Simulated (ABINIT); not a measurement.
# In (P6_3/mmc) in ABINIT: optical spectrum with LDA

Aim: the optical spectrum of In with LDA.

Program: ABINIT 10.8.3 (patched build). These are calculated values, not measurements. Logs are shortened: lines on timing, memory, paths and dates and some standing lists are left out, and cuts for length are marked. The log counts tension as positive stress, the text compression.

## Step 1: The structure

The structure is hexagonal, space group P6_3/mmc (No. 194). The conventional cell has a = 3.364 Å, b = 3.364 Å, c = 10.800 Å, α = 90.00°, β = 90.00°, γ = 120.00°. In (site symmetry -6m2) is surrounded by 12 In at 3.33 to 3.36 Å. In (site symmetry -3m) is surrounded by 12 In at 3.33 to 3.36 Å.

This isn't the form of In at room conditions, which is tetragonal.

## Step 2: Optical spectrum, LDA, spin-orbit coupling, no magnetisation

run.abi reads:

```
ndtset 3

pp_dirpath "./"
pseudos "In.hgh"

structure "poscar:POSCAR"
natom 4

ecut 15.0

ngkpt 16 16 4
nshiftk 1
shiftk 0.0 0.0 0.5
istwfk *1

ixc 7

occopt 3
tsmear 0.2 eV

nspinor 2
nspden 1
so_psp 1*1

nstep 80

iomode 3
prteig 0
prtebands 0

nband1 20
tolvrs1 1.0e-12
prtden1 1
prtwf1 0
kptopt1 1

iscf2 -3
getden2 1
nband2 28
nbdbuf2 4
tolwfr2 1.0e-12
nstep2 120
prtden2 0
kptopt2 1

optdriver3 8
wfk_task3 "wfk_optics_fullbz"
getwfk3 2
nband3 24
kptopt3 1
prtevk3 1
inclvkb3 2
```

POSCAR reads:

```
In
1.0
    3.3638438630      0.0000000000      0.0000000000
   -1.6819219315      2.9131742397      0.0000000000
    0.0000000000      0.0000000000     10.7997083600
In
4
Direct
    0.6666666667      0.3333333333      0.7500000000  In
    0.0000000000      0.0000000000      0.5000000000  In
    0.3333333333      0.6666666667      0.2500000000  In
    0.0000000000      0.0000000000      0.0000000000  In
```

optic.abi reads:

```
&FILES
 ddkfile_1 = 'runo_DS3_1_EVK.nc',
 ddkfile_2 = 'runo_DS3_2_EVK.nc',
 ddkfile_3 = 'runo_DS3_3_EVK.nc',
 wfkfile = 'runo_DS3_WFK.nc'
/
&PARAMETERS
 broadening = 0.007350,
 domega = 0.002,
 maxomega = 0.8,
 scissor = 0.000000,
 tolerance = 0.002
/
&COMPUTATIONS
 num_lin_comp = 2,
 lin_comp = 11,33,
 num_nonlin_comp = 0
/
```

Potentials or basis: HGH LDA.

The run is started by

```sh
> abinit run.abi > log 2>&1
> optic optic.abi > optic.log 2>&1
```

run.abo:

```text
.Version 10.8.3 of ABINIT
 DATASET    1 : space group P6_3/m m c (#194); Bravais hP (primitive hexag.)
================================================================================
 Values of the parameters that define the memory need for DATASET  1.
     intxc =       0    ionmov =       0      iscf =       7    lmnmax =       9
     lnmax =       9     mgfft =      72  mpssoang =       5    mqgrid =    3559
     natom =       4  nloc_mem =       1    nspden =       1   nspinor =       2
    nsppol =       1      nsym =      24    n1xccc =       0    ntypat =       1
    occopt =       3   xclevel =       1
       mpw =        2020          nfft =       41472          nkpt =          60
================================================================================
================================================================================
[... 13 lines left out ...]
 DATASET    3 : space group P6_3/m m c (#194); Bravais hP (primitive hexag.)
================================================================================
 Values of the parameters that define the memory need for DATASET  3.
     intxc =       0    ionmov =       0      iscf =       7    lmnmax =       9
     lnmax =       9     mgfft =      72  mpssoang =       5    mqgrid =    3559
     natom =       4  nloc_mem =       1    nspden =       1   nspinor =       2
    nsppol =       1      nsym =      24    n1xccc =       0    ntypat =       1
    occopt =       3   xclevel =       1
       mpw =        2020          nfft =       41472          nkpt =          60
================================================================================
================================================================================

--------------------------------------------------------------------------------
------------- Echo of variables that govern the present computation ------------
--------------------------------------------------------------------------------
 -outvars: echo values of preprocessed input variables --------
            acell      1.0000000000E+00  1.0000000000E+00  1.0000000000E+00 Bohr
              amu      1.14820000E+02
             ecut      1.50000000E+01 Hartree
           getden1          0
           getden2          1
           getden3          0
           getwfk1          0
           getwfk2          0
           getwfk3          2
             iscf1          7
             iscf2         -3
             iscf3          7
              ixc           7
           jdtset        1    2    3
                       outvar_i_n : Printing only first  50 k-points.
         kptrlatt       16    0    0      0   16    0      0    0    4
          kptrlen      8.16339642E+01
            natom           4
            nband1         20
            nband2         28
            nband3         24
           nbdbuf1          0
           nbdbuf2          4
           nbdbuf3          0
           ndtset           3
            ngfft          24      24      72
             nkpt          60
          nspinor           2
            nstep1         80
            nstep2        120
            nstep3         80
             nsym          24
           ntypat           1
                       prtocc : prtvol=0, do not print more k-points.
                       prtocc : prtvol=0, do not print more k-points.
                       prtocc : prtvol=0, do not print more k-points.
           occopt           3
        optdriver1          0
        optdriver2          0
        optdriver3          8
           prtden1          1
           prtden2          0
           prtden3          1
        prtebands           0
           prteig           0
           prtevk1          0
           prtevk2          0
           prtevk3          1
            prtwf1          0
            prtwf2          1
            prtwf3          1
            rprim      6.3567436314E+00  0.0000000000E+00  0.0000000000E+00
                      -3.1783718157E+00  5.5051014701E+00  0.0000000000E+00
                       0.0000000000E+00  0.0000000000E+00  2.0408491040E+01
           shiftk      0.00000000E+00  0.00000000E+00  5.00000000E-01
          spgroup         194
           tolvrs1     1.00000000E-12
           tolvrs2     0.00000000E+00
           tolvrs3     0.00000000E+00
           tolwfr1     0.00000000E+00
           tolwfr2     1.00000000E-12
           tolwfr3     0.00000000E+00
           tsmear      7.34986444E-03 Hartree
            typat      1  1  1  1
         wfk_task1          0
         wfk_task2          0
         wfk_task3          7
                       outvars : Printing only first  50 k-points.
           xangst      1.6819219315E+00  9.7105807990E-01  8.0997812700E+00
                      -3.1121807566E-17  5.3904551928E-17  5.3998541800E+00
                       1.1263243578E-16  1.9421161598E+00  2.6999270900E+00
                      -3.1121807566E-17  5.3904551928E-17  0.0000000000E+00
            xcart      3.1783718157E+00  1.8350338234E+00  1.5306368280E+01
                      -5.8811692843E-17  1.0186484008E-16  1.0204245520E+01
                       2.1284445651E-16  3.6700676467E+00  5.1021227600E+00
                      -5.8811692843E-17  1.0186484008E-16  0.0000000000E+00
[... 230 lines left out ...]
     iter   Etot(hartree)      deltaE(h)  residm     vres2
 Non-SCF case, kpt    1 (  0.00000  0.00000  0.12500), residuals and eigenvalues=
  1.20E-13  3.84E-13  2.72E-13  6.62E-13  1.46E-13  3.13E-13  2.46E-13  3.22E-13
  4.10E-13  8.66E-13  2.45E-13  3.48E-13  1.08E-13  2.05E-13  9.02E-13  6.88E-13
  5.38E-13  5.49E-13  5.71E-13  7.34E-13  6.84E-13  7.98E-13  5.24E-13  6.46E-13
  2.30E-11  5.87E-10  5.30E-11  4.58E-09
 -2.8510E-01 -2.8510E-01 -2.4700E-01 -2.4700E-01 -2.2130E-01 -2.2130E-01
 -1.0758E-01 -1.0758E-01 -4.3033E-02 -4.3033E-02  1.4881E-01  1.4881E-01
  2.2465E-01  2.2465E-01  3.5267E-01  3.5267E-01  3.7322E-01  3.7322E-01
  3.7709E-01  3.7709E-01  3.9234E-01  3.9234E-01  3.9707E-01  3.9707E-01
  4.1339E-01  4.1339E-01  4.1678E-01  4.1678E-01
 prteigrs : prtvol=0 or 1, do not print more k-points.

--- !ResultsGS
iteration_state: {dtset: 2, }
comment   : Summary of ground state results
lattice_vectors:
- [  6.3567436,   0.0000000,   0.0000000, ]
- [ -3.1783718,   5.5051015,   0.0000000, ]
- [  0.0000000,   0.0000000,  20.4084910, ]
lattice_lengths: [   6.35674,    6.35674,   20.40849, ]
lattice_angles: [ 90.000,  90.000, 120.000, ] # degrees, (23, 13, 12)
lattice_volume:   7.1418532E+02
convergence: {deltae:  0.000E+00, res2:  0.000E+00, residm:  9.975E-13, diffor:  0.000E+00, }
etotal    :  -8.22860830E+00
entropy   :   0.00000000E+00
fermie    :   6.14476671E-02
cartesian_stress_tensor: null
pressure_GPa: null
xred      :
- [  6.6667E-01,   3.3333E-01,   7.5000E-01, In]
- [  0.0000E+00,   1.8504E-17,   5.0000E-01, In]
- [  3.3333E-01,   6.6667E-01,   2.5000E-01, In]
- [  0.0000E+00,   1.8504E-17,   0.0000E+00, In]
cartesian_forces: null
force_length_stats: {min: null, max: null, mean: null, }
...

 Integrated electronic density in atomic spheres:
 ------------------------------------------------
 Atom  Sphere_radius  Integrated_density
    1        2.00000          0.66290467
    2        2.00000          0.66367614
    3        2.00000          0.66290467
    4        2.00000          0.66367614
================================================================================

 ----iterations are completed or convergence reached----

 Mean square residual over all n,k,spin=   37.487E-14; max=  99.746E-14
 reduced coordinates (array xred) for    4 atoms
       0.666666666667      0.333333333333      0.750000000000
       0.000000000000      0.000000000000      0.500000000000
       0.333333333333      0.666666666667      0.250000000000
       0.000000000000      0.000000000000      0.000000000000

 cartesian coordinates (angstrom) at end:
    1      1.68192193150000     0.97105807990000     8.09978127000000
    2     -0.00000000000000     0.00000000000000     5.39985418000000
    3      0.00000000000000     1.94211615980000     2.69992709000000
    4     -0.00000000000000     0.00000000000000     0.00000000000000
 length scales=  1.000000000000  1.000000000000  1.000000000000 bohr
              =  0.529177210544  0.529177210544  0.529177210544 angstroms
 Eigenvalues (hartree) for nkpt=  60  k points:
 kpt#   1, nband= 28, wtk=  0.00195, kpt=  0.0000  0.0000  0.1250 (reduced coord)
  -0.28510   -0.28510   -0.24700   -0.24700   -0.22130   -0.22130   -0.10758   -0.10758
  -0.04303   -0.04303    0.14881    0.14881    0.22465    0.22465    0.35267    0.35267
   0.37322    0.37322    0.37709    0.37709    0.39234    0.39234    0.39707    0.39707
   0.41339    0.41339    0.41678    0.41678
      occupation numbers for kpt#   1
   1.00000    1.00000    1.00000    1.00000    1.00000    1.00000    1.00000    1.00000
   1.00000    1.00000    0.00001    0.00001    0.00000    0.00000    0.00000    0.00000
   0.00000    0.00000    0.00000    0.00000    0.00000    0.00000    0.00000    0.00000
   0.00000    0.00000    0.00000    0.00000
 prteigrs : prtvol=0 or 1, do not print more k-points.

--- !EnergyTerms
iteration_state     : {dtset: 2, }
comment             : Components of total free energy in Hartree
kinetic             :  2.82159248743648E+00
hartree             :  3.52021321337075E-02
xc                  : -2.80786586743252E+00
Ewald energy        : -9.23210764079385E+00
psp_core            :  1.15994616984002E+00
local_psp           : -3.85022799396052E-01
non_local_psp       :  1.88524691561423E-01
internal            : -8.21973082665079E+00
'-kT*entropy'       : -8.87916869935716E-03
total_energy        : -8.22860999535015E+00
...

--- !EnergyTermsDC
iteration_state     : {dtset: 2, }
comment             : '"Double-counting" decomposition of free energy'
band_energy         : -9.60832592009504E-01
Ewald energy        : -9.23210764079385E+00
psp_core            :  1.15994616984002E+00
xc_dc               :  8.13264186343079E-01
internal            : -8.21972987662025E+00
'-kT*entropy'       : -8.87916869935716E-03
total_energy_dc     : -8.22860904531961E+00
...

================================================================================
== DATASET  3 ==================================================================

--- !DatasetInfo
iteration_state: {dtset: 3, }
dimensions: {natom: 4, nkpt: 60, mband: 24, nsppol: 1, nspinor: 2, nspden: 1, mpw: 2020, }
cutoff_energies: {ecut:  15.0, pawecutdg:  -1.0, }
electrons: {nelect:   1.20000000E+01, charge:   0.00000000E+00, occopt:   3.00000000E+00, tsmear:   7.34986444E-03, }
meta: {optdriver: 8, wfk_task: 7, }
...

 mkfilename : getwfk/=0, take file _WFK from output of DATASET   2.

 Exchange-correlation functional for the present dataset will be:
  LDA: Perdew-Wang 92 LSD fit to Ceperley-Alder data - ixc=7
  J.P.Perdew and Y.Wang, PRB 45, 13244 (1992)

--------------------------------------------------------------------------------

 Computation of velocity matrix elements (DDK)

 Parameters extracted from the Abinit header:
    ecut:     15.0
    nkpt:    1024
    mband:   28
    nsppol:  1
    nspinor: 2
    useylm:  0
    inclvkb: 2
    bmin: 1, bmax: 28
    Computing diagonal and off-diagonal matrix elements
    Between band index bmin: 1, bmax: 28

== END DATASET(S) ==============================================================
================================================================================

 -outvars: echo values of variables after computation  --------
            acell      1.0000000000E+00  1.0000000000E+00  1.0000000000E+00 Bohr
           etotal1    -8.2286082985E+00
           etotal2    -8.2286082985E+00
           etotal3     0.0000000000E+00
            fcart1    -6.6185745488E-31 -3.8212357974E-31 -0.0000000000E+00
                      -6.6185745488E-31 -3.8212357974E-31 -0.0000000000E+00
                       1.9855723646E-30  1.1463707392E-30 -0.0000000000E+00
                      -6.6185745488E-31 -3.8212357974E-31 -0.0000000000E+00
            fcart3     0.0000000000E+00  0.0000000000E+00  0.0000000000E+00
                       0.0000000000E+00  0.0000000000E+00  0.0000000000E+00
                       0.0000000000E+00  0.0000000000E+00  0.0000000000E+00
                       0.0000000000E+00  0.0000000000E+00  0.0000000000E+00
            rprim      6.3567436314E+00  0.0000000000E+00  0.0000000000E+00
                      -3.1783718157E+00  5.5051014701E+00  0.0000000000E+00
                       0.0000000000E+00  0.0000000000E+00  2.0408491040E+01
           strten1     1.3971720543E-04  1.3971720546E-04  1.3362577717E-04
                       0.0000000000E+00  0.0000000000E+00  0.0000000000E+00
           strten3     0.0000000000E+00  0.0000000000E+00  0.0000000000E+00
                       0.0000000000E+00  0.0000000000E+00  0.0000000000E+00
           xangst      1.6819219315E+00  9.7105807990E-01  8.0997812700E+00
                      -3.1121807566E-17  5.3904551928E-17  5.3998541800E+00
                       1.1263243578E-16  1.9421161598E+00  2.6999270900E+00
                      -3.1121807566E-17  5.3904551928E-17  0.0000000000E+00
             xred      6.6666666667E-01  3.3333333333E-01  7.5000000000E-01
                       0.0000000000E+00  1.8503717077E-17  5.0000000000E-01
                       3.3333333333E-01  6.6666666667E-01  2.5000000000E-01
                       0.0000000000E+00  1.8503717077E-17  0.0000000000E+00
 Calculation completed.
```

Wall time 5.8 min (1 thread of Arm Neoverse V2, shared host); peak memory 1.9 GiB.

Results:

```
Free energy : -223.9118 eV
Pressure    : -4.1 GPa
```

Dielectric function (mean over the directions given):
```csv
energy (eV),real part,imaginary part
0.33,82.60,99.34
0.98,-12.18,60.92
1.63,-15.86,23.19
2.29,-13.15,9.43
2.94,-8.11,5.07
3.70,-4.74,2.54
4.35,-3.65,1.93
5.01,-2.66,1.15
5.66,-1.94,0.72
6.31,-1.35,0.51
7.08,-0.87,0.40
7.73,-0.64,0.25
8.38,-0.36,0.17
9.03,-0.16,0.12
9.69,0.00,0.11
10.45,0.13,0.07
11.10,0.24,0.05
11.76,0.33,0.04
12.41,0.40,0.04
13.06,0.46,0.03
13.82,0.52,0.02
14.48,0.56,0.02
15.13,0.60,0.02
15.78,0.63,0.01
16.44,0.66,0.01
17.20,0.69,0.01
17.85,0.72,0.01
18.50,0.74,0.01
19.16,0.75,0.01
19.92,0.77,0.00
```

Caveat: the intraband (Drude) term is left out; spectra need much finer meshes, so this one isn't converged; independent-particle spectra lack excitons; HGH potentials are hard and often keep d shells in the core, so these values are rough.
